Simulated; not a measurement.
**BHBr (quartet): PBE, BLYP, r2SCAN, B97M-V, PBE0, B3LYP, wB97M-V, B2PLYP over vertical spin and charge gaps, def2-QZVPP**

How well do these functionals follow the top wave-function level for BHBr (quartet) over vertical spin and charge gaps?

Method: def2-QZVPP, all electrons in the functionals, frozen cores in the correlation of double hybrids and RPA; program: unnamed code, Gaussian basis.

Plan: PBE, BLYP, r2SCAN, B97M-V, PBE0, B3LYP, wB97M-V, B2PLYP, at charge 0, quartet; charge 0, doublet; charge 0, sextet; charge 1, triplet; charge 1, quintet (not every functional at every point).

10 further runs of the same task are left out: 2 that didn't finish, 8 set aside as unsound or not needed.

## Step 1: The system

The geometry is a PBE0/def2-TZVP stationary point (not a proven minimum). No spin-orbit coupling is included. The filled d shell of Br may be among the frozen orbitals whatever the setting's name suggests; the logs give the count.

3 atoms, charge 0, spin multiplicity 4.

Atoms are counted from 1 here; the program's logs count them from 0.

Bond lengths: B1–Br2 1.977 Å, B1–H3 1.279 Å. Angles: Br2–B1–H3 79.0°.

No dispersion term is added; B97M-V, wB97M-V hold VV10 nonlocal correlation. B3LYP takes the VWN-RPA correlation.

The geometry shown and the zero of energy belong to the point charge 0, quartet. The yardstick, RCCSD(T), and other wave-function levels (R restricted, U unrestricted, valence and pair active spaces) come from earlier runs.

## Step 2: PBE, charge 0, quartet

in.yaml reads:

```yaml
crystal:
  periodic: [false, false, false]
  atoms:
    - {symbol: B, position_ang: [0.000000, -0.188124, 1.715115]}
    - {symbol: Br, position_ang: [0.000000, 0.011759, -0.252218]}
    - {symbol: H, position_ang: [0.000000, 1.085637, 1.598465]}
basis:
  gaussian: {orbitals: "def2-QZVPP.json"}
magnetization: {spin_polarized: true, initial_magnetization: 3}
hamiltonian: {xc: {name: PBE}}
output: {orbitals: {seedname: orbitals}}
```

Command:

```
dft run in.yaml --threads 1 --pin off --events-out ev --progress --plain --max-ram 2393MiB
```

What it wrote:

```text
Functional definition: PBE
  name "PBE"
  cite "Perdew, Burke & Ernzerhof, Phys. Rev. Lett. 77, 3865 (1996) doi:10.1103/PhysRevLett.77.3865"
  parent pbe
  parameter kappa = 0.804
  parameter beta = 0.06672455060314922
  exchange = pbe_x(kappa = kappa, mu = beta*pi^2/3)
  correlation = pbe_c(beta = beta)
732 factors; their error is unknown
mean field evaluation 1: about -70717.4873 eV, gradient 3.0e1 eV
mean field evaluation 2: about -70690.9796 eV, gradient 6.3e1 eV
mean field evaluation 4: about -70722.9498 eV, gradient 4.1e0 eV
mean field evaluation 8: about -70723.0226 eV, gradient 1.4e-1 eV
mean field evaluation 16: about -70723.0227 eV, gradient 1.8e-5 eV
mean field -70723.02266580 eV, -2599.0231451817 hartree, gradient 1.8e-5 eV, S^2 3.754264; 3 other end points of the search recorded, 0 dependent functions left out
reference -70723.02270435 eV, -2599.0231465982 hartree; 22, 19 occupied and 154, 157 virtual orbitals, 732 factors
Total energy: -70723.02270435 eV, -2599.0231465982 hartree
```

Wall time 8.5 s (1 thread of Arm Neoverse V2, shared host); peak memory 0.29 GiB.

From the report: ⟨S²⟩ of the determinant 3.754 (pure quartet: 3.75).

## Step 3: PBE, charge 0, doublet

Edit in.yaml of step 2 so:

```diff
@@ -8,3 +8,3 @@
   gaussian: {orbitals: "def2-QZVPP.json"}
-magnetization: {spin_polarized: true, initial_magnetization: 3}
+magnetization: {spin_polarized: true, initial_magnetization: 1}
 hamiltonian: {xc: {name: PBE}}
```

Launched as before.

What it wrote:

```text
Functional definition: PBE
  name "PBE"
  cite "Perdew, Burke & Ernzerhof, Phys. Rev. Lett. 77, 3865 (1996) doi:10.1103/PhysRevLett.77.3865"
  parent pbe
  parameter kappa = 0.804
  parameter beta = 0.06672455060314922
  exchange = pbe_x(kappa = kappa, mu = beta*pi^2/3)
  correlation = pbe_c(beta = beta)
732 factors; their error is unknown
mean field evaluation 1: about -70723.1932 eV, gradient 2.2e1 eV
mean field evaluation 2: about -70717.1188 eV, gradient 4.0e1 eV
mean field evaluation 4: about -70726.0914 eV, gradient 2.0e0 eV
mean field evaluation 8: about -70726.1021 eV, gradient 1.5e-1 eV
mean field evaluation 16: about -70726.1022 eV, gradient 2.6e-5 eV
mean field -70726.10219670 eV, -2599.1363158549 hartree, gradient 2.6e-5 eV, S^2 0.754476; 0 other end points of the search recorded, 0 dependent functions left out
reference -70726.10223046 eV, -2599.1363170956 hartree; 21, 20 occupied and 155, 156 virtual orbitals, 732 factors
Total energy: -70726.10223046 eV, -2599.1363170956 hartree
```

Wall time 3.9 s (1 thread of Arm Neoverse V2, shared host).

From the report: ⟨S²⟩ of the determinant 0.754 (pure doublet: 0.75).

From charge 0, quartet: -3.080 eV.

## Step 4: PBE, charge 1, triplet

Edit in.yaml of step 3 so:

```diff
@@ -8,3 +8,4 @@
   gaussian: {orbitals: "def2-QZVPP.json"}
-magnetization: {spin_polarized: true, initial_magnetization: 1}
+total_charge: 1
+magnetization: {spin_polarized: true, initial_magnetization: 2}
 hamiltonian: {xc: {name: PBE}}
```

Same command.

What it wrote:

```text
Functional definition: PBE
  name "PBE"
  cite "Perdew, Burke & Ernzerhof, Phys. Rev. Lett. 77, 3865 (1996) doi:10.1103/PhysRevLett.77.3865"
  parent pbe
  parameter kappa = 0.804
  parameter beta = 0.06672455060314922
  exchange = pbe_x(kappa = kappa, mu = beta*pi^2/3)
  correlation = pbe_c(beta = beta)
732 factors; their error is unknown
mean field evaluation 1: about -70713.8094 eV, gradient 1.9e1 eV
mean field evaluation 2: about -70712.1362 eV, gradient 2.7e1 eV
mean field evaluation 4: about -70715.6606 eV, gradient 3.1e0 eV
mean field evaluation 8: about -70715.6987 eV, gradient 3.9e-2 eV
mean field evaluation 16: about -70715.6895 eV, gradient 6.5e-5 eV
mean field -70715.68953105 eV, -2598.7536574500 hartree, gradient 1.0e-5 eV, S^2 2.005113; 3 other end points of the search recorded, 0 dependent functions left out
reference -70715.68956778 eV, -2598.7536587999 hartree; 21, 19 occupied and 155, 157 virtual orbitals, 732 factors
Total energy: -70715.68956778 eV, -2598.7536587999 hartree
```

Wall time 8.5 s (1 thread of Arm Neoverse V2, shared host); peak memory 0.29 GiB.

From the report: ⟨S²⟩ of the determinant 2.005 (pure triplet: 2.00).

From charge 0, quartet: +7.333 eV.

## Step 5: BLYP, charge 0, quartet

Edit in.yaml of step 4 so:

```diff
@@ -8,5 +8,3 @@
   gaussian: {orbitals: "def2-QZVPP.json"}
-total_charge: 1
-magnetization: {spin_polarized: true, initial_magnetization: 2}
-hamiltonian: {xc: {name: PBE}}
-output: {orbitals: {seedname: orbitals}}
+magnetization: {spin_polarized: true, initial_magnetization: 3}
+hamiltonian: {xc: {name: BLYP}}
```

Same command.

What it wrote:

```text
Functional definition: BLYP
  name "BLYP"
  cite "Becke, Phys. Rev. A 38, 3098 (1988) doi:10.1103/PhysRevA.38.3098"
  cite "Lee, Yang & Parr, Phys. Rev. B 37, 785 (1988) doi:10.1103/PhysRevB.37.785"
  parameter beta = 0.0042
  parameter a = 0.04918
  parameter b = 0.132
  parameter c = 0.2533
  parameter d = 0.349
  exchange = b88_x(beta = beta)
  correlation = lyp_c(a = a, b = b, c = c, d = d)
732 factors; their error is unknown
mean field evaluation 1: about -70729.2287 eV, gradient 3.0e1 eV
mean field evaluation 2: about -70701.6280 eV, gradient 6.5e1 eV
mean field evaluation 4: about -70734.8687 eV, gradient 4.1e0 eV
mean field evaluation 8: about -70734.9500 eV, gradient 1.5e-1 eV
mean field evaluation 16: about -70734.9500 eV, gradient 5.8e-5 eV
mean field -70734.95003726 eV, -2599.4614679980 hartree, gradient 5.8e-5 eV, S^2 3.753394; 3 other end points of the search recorded, 0 dependent functions left out
reference -70734.95029917 eV, -2599.4614776231 hartree; 22, 19 occupied and 154, 157 virtual orbitals, 732 factors
Total energy: -70734.95029917 eV, -2599.4614776231 hartree
```

Run time: 9 s. Hardware: 1 thread of Arm Neoverse V2, shared host; peak memory 0.29 GiB.

From the report: ⟨S²⟩ of the determinant 3.753 (pure quartet: 3.75).

## Step 6: BLYP, charge 0, doublet

Edit in.yaml of step 5 so:

```diff
@@ -8,3 +8,3 @@
   gaussian: {orbitals: "def2-QZVPP.json"}
-magnetization: {spin_polarized: true, initial_magnetization: 3}
+magnetization: {spin_polarized: true, initial_magnetization: 1}
 hamiltonian: {xc: {name: BLYP}}
```

The command is unchanged.

What it wrote:

```text
Functional definition: BLYP
  name "BLYP"
  cite "Becke, Phys. Rev. A 38, 3098 (1988) doi:10.1103/PhysRevA.38.3098"
  cite "Lee, Yang & Parr, Phys. Rev. B 37, 785 (1988) doi:10.1103/PhysRevB.37.785"
  parameter beta = 0.0042
  parameter a = 0.04918
  parameter b = 0.132
  parameter c = 0.2533
  parameter d = 0.349
  exchange = b88_x(beta = beta)
  correlation = lyp_c(a = a, b = b, c = c, d = d)
732 factors; their error is unknown
mean field evaluation 1: about -70735.1138 eV, gradient 2.3e1 eV
mean field evaluation 2: about -70728.5030 eV, gradient 4.1e1 eV
mean field evaluation 4: about -70738.2084 eV, gradient 2.1e0 eV
mean field evaluation 8: about -70738.2304 eV, gradient 6.4e-2 eV
mean field evaluation 16: about -70738.2209 eV, gradient 1.0e-4 eV
mean field -70738.22094196 eV, -2599.5816715288 hartree, gradient 4.3e-5 eV, S^2 0.753577; 0 other end points of the search recorded, 0 dependent functions left out
reference -70738.22120361 eV, -2599.5816811441 hartree; 21, 20 occupied and 155, 156 virtual orbitals, 732 factors
Total energy: -70738.22120361 eV, -2599.5816811441 hartree
```

Run time: 4.7 s. Hardware: 1 thread of Arm Neoverse V2, shared host.

From the report: ⟨S²⟩ of the determinant 0.754 (pure doublet: 0.75).

From charge 0, quartet: -3.271 eV.

## Step 7: BLYP, charge 1, triplet

Edit in.yaml of step 6 so:

```diff
@@ -8,3 +8,4 @@
   gaussian: {orbitals: "def2-QZVPP.json"}
-magnetization: {spin_polarized: true, initial_magnetization: 1}
+total_charge: 1
+magnetization: {spin_polarized: true, initial_magnetization: 2}
 hamiltonian: {xc: {name: BLYP}}
```

Same command.

What it wrote:

```text
Functional definition: BLYP
  name "BLYP"
  cite "Becke, Phys. Rev. A 38, 3098 (1988) doi:10.1103/PhysRevA.38.3098"
  cite "Lee, Yang & Parr, Phys. Rev. B 37, 785 (1988) doi:10.1103/PhysRevB.37.785"
  parameter beta = 0.0042
  parameter a = 0.04918
  parameter b = 0.132
  parameter c = 0.2533
  parameter d = 0.349
  exchange = b88_x(beta = beta)
  correlation = lyp_c(a = a, b = b, c = c, d = d)
732 factors; their error is unknown
mean field evaluation 1: about -70725.9031 eV, gradient 1.9e1 eV
mean field evaluation 2: about -70724.0486 eV, gradient 2.8e1 eV
mean field evaluation 4: about -70727.8703 eV, gradient 3.2e0 eV
mean field evaluation 8: about -70727.9095 eV, gradient 3.7e-2 eV
mean field evaluation 16: about -70727.9001 eV, gradient 5.3e-5 eV
mean field -70727.90008748 eV, -2599.2023871225 hartree, gradient 8.5e-6 eV, S^2 2.003622; 3 other end points of the search recorded, 0 dependent functions left out
reference -70727.90035364 eV, -2599.2023969034 hartree; 21, 19 occupied and 155, 157 virtual orbitals, 732 factors
Total energy: -70727.90035364 eV, -2599.2023969034 hartree
```

Run time: 11 s. Hardware: 1 thread of Arm Neoverse V2, shared host; peak memory 0.29 GiB.

From the report: ⟨S²⟩ of the determinant 2.004 (pure triplet: 2.00).

From charge 0, quartet: +7.050 eV.

## Step 8: r2SCAN, charge 0, quartet

Edit in.yaml of step 7 so:

```diff
@@ -8,4 +8,3 @@
   gaussian: {orbitals: "def2-QZVPP.json"}
-total_charge: 1
-magnetization: {spin_polarized: true, initial_magnetization: 2}
-hamiltonian: {xc: {name: BLYP}}
+magnetization: {spin_polarized: true, initial_magnetization: 3}
+hamiltonian: {xc: {name: r2SCAN}}
```

Same command.

What it wrote:

```text
Functional definition: r2SCAN
  name "r2SCAN"
  cite "Furness, Kaplan, Ning, Perdew & Sun, J. Phys. Chem. Lett. 11, 8208 (2020) doi:10.1021/acs.jpclett.0c02405"
  cite "Furness, Kaplan, Ning, Perdew & Sun, J. Phys. Chem. Lett. 11, 9248 (2020) doi:10.1021/acs.jpclett.0c03077"
  parent r2scan
  parameter k0 = 0.174
  parameter k1 = 0.065
  parameter a1 = 4.9479
  exchange = r2scan_x(k0 = k0, k1 = k1, a1 = a1)
  correlation = r2scan_c
732 factors; their error is unknown
mean field evaluation 1: about -70729.6705 eV, gradient 2.5e1 eV
mean field evaluation 2: about -70721.3983 eV, gradient 4.6e1 eV
mean field evaluation 4: about -70733.9046 eV, gradient 2.1e0 eV
mean field evaluation 8: about -70733.9154 eV, gradient 1.5e-1 eV
mean field evaluation 16: about -70733.9155 eV, gradient 5.6e-5 eV
mean field -70733.91547875 eV, -2599.4234486742 hartree, gradient 5.6e-5 eV, S^2 3.758432; 0 other end points of the search recorded, 0 dependent functions left out
reference -70733.91549455 eV, -2599.4234492547 hartree; 22, 19 occupied and 154, 157 virtual orbitals, 732 factors
Total energy: -70733.91549455 eV, -2599.4234492547 hartree
```

Wall time 9 s (1 thread of Arm Neoverse V2, shared host).

From the report: ⟨S²⟩ of the determinant 3.758 (pure quartet: 3.75).

## Step 9: r2SCAN, charge 0, doublet

Edit in.yaml of step 8 so:

```diff
@@ -8,3 +8,3 @@
   gaussian: {orbitals: "def2-QZVPP.json"}
-magnetization: {spin_polarized: true, initial_magnetization: 3}
+magnetization: {spin_polarized: true, initial_magnetization: 1}
 hamiltonian: {xc: {name: r2SCAN}}
```

The command is unchanged.

What it wrote:

```text
Functional definition: r2SCAN
  name "r2SCAN"
  cite "Furness, Kaplan, Ning, Perdew & Sun, J. Phys. Chem. Lett. 11, 8208 (2020) doi:10.1021/acs.jpclett.0c02405"
  cite "Furness, Kaplan, Ning, Perdew & Sun, J. Phys. Chem. Lett. 11, 9248 (2020) doi:10.1021/acs.jpclett.0c03077"
  parent r2scan
  parameter k0 = 0.174
  parameter k1 = 0.065
  parameter a1 = 4.9479
  exchange = r2scan_x(k0 = k0, k1 = k1, a1 = a1)
  correlation = r2scan_c
732 factors; their error is unknown
mean field evaluation 1: about -70734.9983 eV, gradient 1.7e1 eV
mean field evaluation 2: about -70732.4484 eV, gradient 2.8e1 eV
mean field evaluation 4: about -70736.8271 eV, gradient 1.5e0 eV
mean field evaluation 8: about -70736.8261 eV, gradient 1.6e-1 eV
mean field evaluation 16: about -70736.8262 eV, gradient 9.4e-5 eV
mean field -70736.82621682 eV, -2599.5304163253 hartree, gradient 3.5e-5 eV, S^2 0.757637; 0 other end points of the search recorded, 0 dependent functions left out
reference -70736.82623003 eV, -2599.5304168107 hartree; 21, 20 occupied and 155, 156 virtual orbitals, 732 factors
Total energy: -70736.82623003 eV, -2599.5304168107 hartree
```

It took 11 s on 1 thread of Arm Neoverse V2, shared host.

From the report: ⟨S²⟩ of the determinant 0.758 (pure doublet: 0.75).

From charge 0, quartet: -2.911 eV.

## Step 10: r2SCAN, charge 1, triplet

Edit in.yaml of step 9 so:

```diff
@@ -8,3 +8,4 @@
   gaussian: {orbitals: "def2-QZVPP.json"}
-magnetization: {spin_polarized: true, initial_magnetization: 1}
+total_charge: 1
+magnetization: {spin_polarized: true, initial_magnetization: 2}
 hamiltonian: {xc: {name: r2SCAN}}
```

Same command.

What it wrote:

```text
Functional definition: r2SCAN
  name "r2SCAN"
  cite "Furness, Kaplan, Ning, Perdew & Sun, J. Phys. Chem. Lett. 11, 8208 (2020) doi:10.1021/acs.jpclett.0c02405"
  cite "Furness, Kaplan, Ning, Perdew & Sun, J. Phys. Chem. Lett. 11, 9248 (2020) doi:10.1021/acs.jpclett.0c03077"
  parent r2scan
  parameter k0 = 0.174
  parameter k1 = 0.065
  parameter a1 = 4.9479
  exchange = r2scan_x(k0 = k0, k1 = k1, a1 = a1)
  correlation = r2scan_c
732 factors; their error is unknown
mean field evaluation 1: about -70724.9926 eV, gradient 1.7e1 eV
mean field evaluation 2: about -70725.0380 eV, gradient 2.0e1 eV
mean field evaluation 4: about -70726.3798 eV, gradient 3.5e0 eV
mean field evaluation 8: about -70726.4359 eV, gradient 4.1e-2 eV
mean field evaluation 16: about -70726.4267 eV, gradient 1.4e-4 eV
mean field -70726.42666041 eV, -2599.1482396761 hartree, gradient 1.7e-5 eV, S^2 2.009425; 0 other end points of the search recorded, 0 dependent functions left out
reference -70726.42667327 eV, -2599.1482401490 hartree; 21, 19 occupied and 155, 157 virtual orbitals, 732 factors
Total energy: -70726.42667327 eV, -2599.1482401490 hartree
```

Run time: 9.5 s. Hardware: 1 thread of Arm Neoverse V2, shared host.

From the report: ⟨S²⟩ of the determinant 2.009 (pure triplet: 2.00).

From charge 0, quartet: +7.489 eV.

## Step 11: B97M-V, charge 0, quartet

Edit in.yaml of step 10 so:

```diff
@@ -8,4 +8,3 @@
   gaussian: {orbitals: "def2-QZVPP.json"}
-total_charge: 1
-magnetization: {spin_polarized: true, initial_magnetization: 2}
-hamiltonian: {xc: {name: r2SCAN}}
+magnetization: {spin_polarized: true, initial_magnetization: 3}
+hamiltonian: {xc: {name: B97M-V}}
```

Same command.

What it wrote (excerpt; [...] marks lines left out):

```text
Functional definition: B97M-V
  name "B97M-V"
  cite "Mardirossian & Head-Gordon, J. Chem. Phys. 142, 074111 (2015) doi:10.1063/1.4907719"
  cite "Becke, J. Chem. Phys. 107, 8554 (1997) doi:10.1063/1.475007"
  cite "Vydrov & Van Voorhis, J. Chem. Phys. 133, 244103 (2010) doi:10.1063/1.3521275"
  # Of w^i u^j: cxij and so on, Table III.
[...]
  gx(w, u) = cx00 + cx01*u + cx02*u^2 + (cx10 + cx11*u)*w
  gss(w, u) = css00 + css02*u^2 + css10*w + (css32*w^3 + css42*w^4)*u^2
  gos(w, u) = cos00 + cos01*u + cos03*u^3 + cos10*w + cos32*w^3*u^2
[...]
      + integral(e_c_pw_mod_opposite_spin*gos(b97_w_opposite, b97_u_opposite)) + vv10(b, c)
732 factors; their error is unknown
[...]
mean field -70722.08288467 eV, -2598.9886088622 hartree, gradient 2.9e-5 eV, S^2 3.757734; 0 other end points of the search recorded, 0 dependent functions left out
reference -70722.08294044 eV, -2598.9886109115 hartree; 22, 19 occupied and 154, 157 virtual orbitals, 732 factors
Total energy: -70722.08294044 eV, -2598.9886109115 hartree
```

Run time: 18 s. Hardware: 1 thread of Arm Neoverse V2, shared host; peak memory 0.27 GiB.

From the report: ⟨S²⟩ of the determinant 3.758 (pure quartet: 3.75).

## Step 12: B97M-V, charge 0, doublet

Edit in.yaml of step 11 so:

```diff
@@ -8,3 +8,3 @@
   gaussian: {orbitals: "def2-QZVPP.json"}
-magnetization: {spin_polarized: true, initial_magnetization: 3}
+magnetization: {spin_polarized: true, initial_magnetization: 1}
 hamiltonian: {xc: {name: B97M-V}}
```

Same command.

What it wrote (excerpt; [...] marks lines left out):

```text
Functional definition: B97M-V
  name "B97M-V"
  cite "Mardirossian & Head-Gordon, J. Chem. Phys. 142, 074111 (2015) doi:10.1063/1.4907719"
  cite "Becke, J. Chem. Phys. 107, 8554 (1997) doi:10.1063/1.475007"
  cite "Vydrov & Van Voorhis, J. Chem. Phys. 133, 244103 (2010) doi:10.1063/1.3521275"
  # Of w^i u^j: cxij and so on, Table III.
[...]
  gx(w, u) = cx00 + cx01*u + cx02*u^2 + (cx10 + cx11*u)*w
  gss(w, u) = css00 + css02*u^2 + css10*w + (css32*w^3 + css42*w^4)*u^2
  gos(w, u) = cos00 + cos01*u + cos03*u^3 + cos10*w + cos32*w^3*u^2
[...]
      + integral(e_c_pw_mod_opposite_spin*gos(b97_w_opposite, b97_u_opposite)) + vv10(b, c)
732 factors; their error is unknown
[...]
mean field -70725.26619140 eV, -2599.1055932267 hartree, gradient 7.7e-5 eV, S^2 0.756390; 0 other end points of the search recorded, 0 dependent functions left out
reference -70725.26624100 eV, -2599.1055950496 hartree; 21, 20 occupied and 155, 156 virtual orbitals, 732 factors
Total energy: -70725.26624100 eV, -2599.1055950496 hartree
```

Wall time 18 s (1 thread of Arm Neoverse V2, shared host); peak memory 0.27 GiB.

From the report: ⟨S²⟩ of the determinant 0.756 (pure doublet: 0.75).

From charge 0, quartet: -3.183 eV.

## Step 13: B97M-V, charge 1, triplet

Edit in.yaml of step 12 so:

```diff
@@ -8,3 +8,4 @@
   gaussian: {orbitals: "def2-QZVPP.json"}
-magnetization: {spin_polarized: true, initial_magnetization: 1}
+total_charge: 1
+magnetization: {spin_polarized: true, initial_magnetization: 2}
 hamiltonian: {xc: {name: B97M-V}}
```

Launched as before.

What it wrote (excerpt; [...] marks lines left out):

```text
Functional definition: B97M-V
  name "B97M-V"
  cite "Mardirossian & Head-Gordon, J. Chem. Phys. 142, 074111 (2015) doi:10.1063/1.4907719"
  cite "Becke, J. Chem. Phys. 107, 8554 (1997) doi:10.1063/1.475007"
  cite "Vydrov & Van Voorhis, J. Chem. Phys. 133, 244103 (2010) doi:10.1063/1.3521275"
  # Of w^i u^j: cxij and so on, Table III.
[...]
  gx(w, u) = cx00 + cx01*u + cx02*u^2 + (cx10 + cx11*u)*w
  gss(w, u) = css00 + css02*u^2 + css10*w + (css32*w^3 + css42*w^4)*u^2
  gos(w, u) = cos00 + cos01*u + cos03*u^3 + cos10*w + cos32*w^3*u^2
[...]
      + integral(e_c_pw_mod_opposite_spin*gos(b97_w_opposite, b97_u_opposite)) + vv10(b, c)
732 factors; their error is unknown
[...]
mean field -70714.80853114 eV, -2598.7212813006 hartree, gradient 2.2e-5 eV, S^2 2.008389; 1 other end points of the search recorded, 0 dependent functions left out
reference -70714.80858347 eV, -2598.7212832238 hartree; 21, 19 occupied and 155, 157 virtual orbitals, 732 factors
Total energy: -70714.80858347 eV, -2598.7212832238 hartree
```

Run time: 20 s. Hardware: 1 thread of Arm Neoverse V2, shared host; peak memory 0.27 GiB.

From the report: ⟨S²⟩ of the determinant 2.008 (pure triplet: 2.00).

From charge 0, quartet: +7.274 eV.

## Step 14: PBE0, charge 0, quartet

Edit in.yaml of step 13 so:

```diff
@@ -8,4 +8,4 @@
   gaussian: {orbitals: "def2-QZVPP.json"}
-total_charge: 1
-magnetization: {spin_polarized: true, initial_magnetization: 2}
-hamiltonian: {xc: {name: B97M-V}}
+magnetization: {spin_polarized: true, initial_magnetization: 3}
+hamiltonian: {xc: {name: PBE0}}
+output: {orbitals: {seedname: orbitals}}
```

Same command.

What it wrote:

```text
Functional definition: PBE0
  name "PBE0"
  cite "Adamo & Barone, J. Chem. Phys. 110, 6158 (1999) doi:10.1063/1.478522"
  cite "Perdew, Burke & Ernzerhof, Phys. Rev. Lett. 77, 3865 (1996) doi:10.1103/PhysRevLett.77.3865"
  parent pbe
  parameter a = 0.25
  parameter kappa = 0.804
  parameter beta = 0.06672455060314922
  exchange = (1 - a)*pbe_x(kappa = kappa, mu = beta*pi^2/3) + a*exact_x
  correlation = pbe_c(beta = beta)
810 factors; their error is unknown
mean field evaluation 1: about -70722.3017 eV, gradient 2.1e1 eV
mean field evaluation 2: about -70719.3784 eV, gradient 3.3e1 eV
mean field evaluation 4: about -70725.2847 eV, gradient 1.4e0 eV
mean field evaluation 8: about -70725.2981 eV, gradient 4.6e-2 eV
mean field evaluation 16: about -70725.4782 eV, gradient 1.4e-4 eV
mean field -70725.47822551 eV, -2599.1133853365 hartree, gradient 2.7e-5 eV, S^2 3.756723; 1 other end points of the search recorded, 0 dependent functions left out
reference -70725.47825462 eV, -2599.1133864062 hartree; 22, 19 occupied and 154, 157 virtual orbitals, 810 factors
Total energy: -70725.47825462 eV, -2599.1133864062 hartree
```

It took 7 s on 1 thread of Arm Neoverse V2, shared host; peak memory 0.34 GiB.

From the report: ⟨S²⟩ of the determinant 3.757 (pure quartet: 3.75).

(Part 1 of 2 ends here.)
